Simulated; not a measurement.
# NiGe: one candidate structure, part 3 of 3

Aim: relax NiGe from this start, structure reported for this formula (Pnma, No. 62), and see where it ends.

DFT PBE, scalar-relativistic, plane waves, PAW.

## (4) Changed: mp_grid.grid [6, 10, 6], xc rpbe, ecutwfc left out

Input file input.yaml:

```yaml
crystal:
  lattice:
    - [5.3931030227, 0.0, 0.0]
    - [0.0, 3.4832537575, 0.0]
    - [0.0, 0.0, 5.8461458397]
  atoms:
    - { symbol: Ni, position: [0.9943256277, 0.75, 0.1905921769] }
    - { symbol: Ni, position: [0.0056743723, 0.25, 0.8094078231] }
    - { symbol: Ni, position: [0.5056743723, 0.25, 0.6905921769] }
    - { symbol: Ni, position: [0.4943256277, 0.75, 0.3094078231] }
    - { symbol: Ge, position: [0.809970096, 0.75, 0.5874852114] }
    - { symbol: Ge, position: [0.190029904, 0.25, 0.4125147886] }
    - { symbol: Ge, position: [0.690029904, 0.25, 0.0874852114] }
    - { symbol: Ge, position: [0.309970096, 0.75, 0.9125147886] }
kpoints:
  mp_grid: { grid: [6, 10, 6] }
hamiltonian:
  xc: rpbe
scf:
  occupations: { method: gaussian, width: 0.1 }
output:
  forces: true
  eigenvalues: true
  stress: true
```

Command:

```console
> dft run input.yaml --threads 1 --pin off --max-ram 2560MiB --backend cpu --events-out ev --progress --plain --runs-dir out
```

The program printed, cut to the lines that bear on the results:

```text
Warning: RAYON_NUM_THREADS=1 ignored (pool sized by the plan → 1); use --threads N
[...]
Pseudopotentials: kind: paw
Pseudopotential: Ni, paw, valence charge 18, recommended cutoff 420 eV (normal), Ni.paw
Pseudopotential: Ge, paw, valence charge 14, recommended cutoff 420 eV (normal), Ge.paw
Functional definition: RPBE
[...]
Crystal: 8 atoms, lattice volume = 109.823 Å³
[...]
  atom   5  Ge     0.05408531    -0.00000000    -0.00008259
  atom   6  Ge    -0.05408531     0.00000000     0.00008259
  atom   7  Ge    -0.05408531     0.00000000    -0.00008259
  atom   8  Ge     0.05408531     0.00000000     0.00008259
[...]
--- Stress (GPa, compression-positive) ---
        3.887181       0.000000       0.000000
        0.000000       3.451401       0.000000
        0.000000       0.000000       3.272274
  P = ⅓ Tr σ = 3.5370 GPa (35.370 kbar)
--- Band table (eV; the first three rows and the last of 96) ---
[...]
```

Run time: 48 s. Hardware: 1 thread of Intel Xeon Platinum 8259CL at 2.50GHz (Skylake/Cascade Lake), shared host; peak memory 0.83 GiB.

```csv
run,ending,energy change,pressure (GPa),gap (eV),force (eV/Å),cycles,time
step 3,converged,-,0.0,0.00,0.00,-,11 min
variant,converged,not comparable,3.5,0.00,0.05,7,48 s
```

Total energies don't compare across a change of functional; the pressure goes from 0.0 to 3.5 GPa and the largest force goes from 0.00 to 0.05 eV/Å. The k-point mesh changed too.

## (5) Results

The summary covers parts 1 to 3. Changes of volume or cell count from the first structure of part 1.

Formation energies count from the elements, computed with the same settings in runs not shown here.

```
                          quantity                                                                      value
                              cell  a = 5.393 Å, b = 3.483 Å, c = 5.846 Å, α = 90.00°, β = 90.00°, γ = 90.00°
                       space group                                                              Pnma (No. 62)
                            volume                                                              13.73 Å³/atom
                   gap on the mesh                                                               none (metal)
formation energy from the elements                                                             -0.305 eV/atom
```

In words: The space group stayed Pnma, and from the first guess the volume went from 13.40 to 13.73 Å³/atom. With -0.31 eV/atom it lies under the elements, which doesn't yet make it stable against other compounds of them. A spin-polarised run here lost its starting moments, which speaks against magnetism, though one start doesn't rule it out.
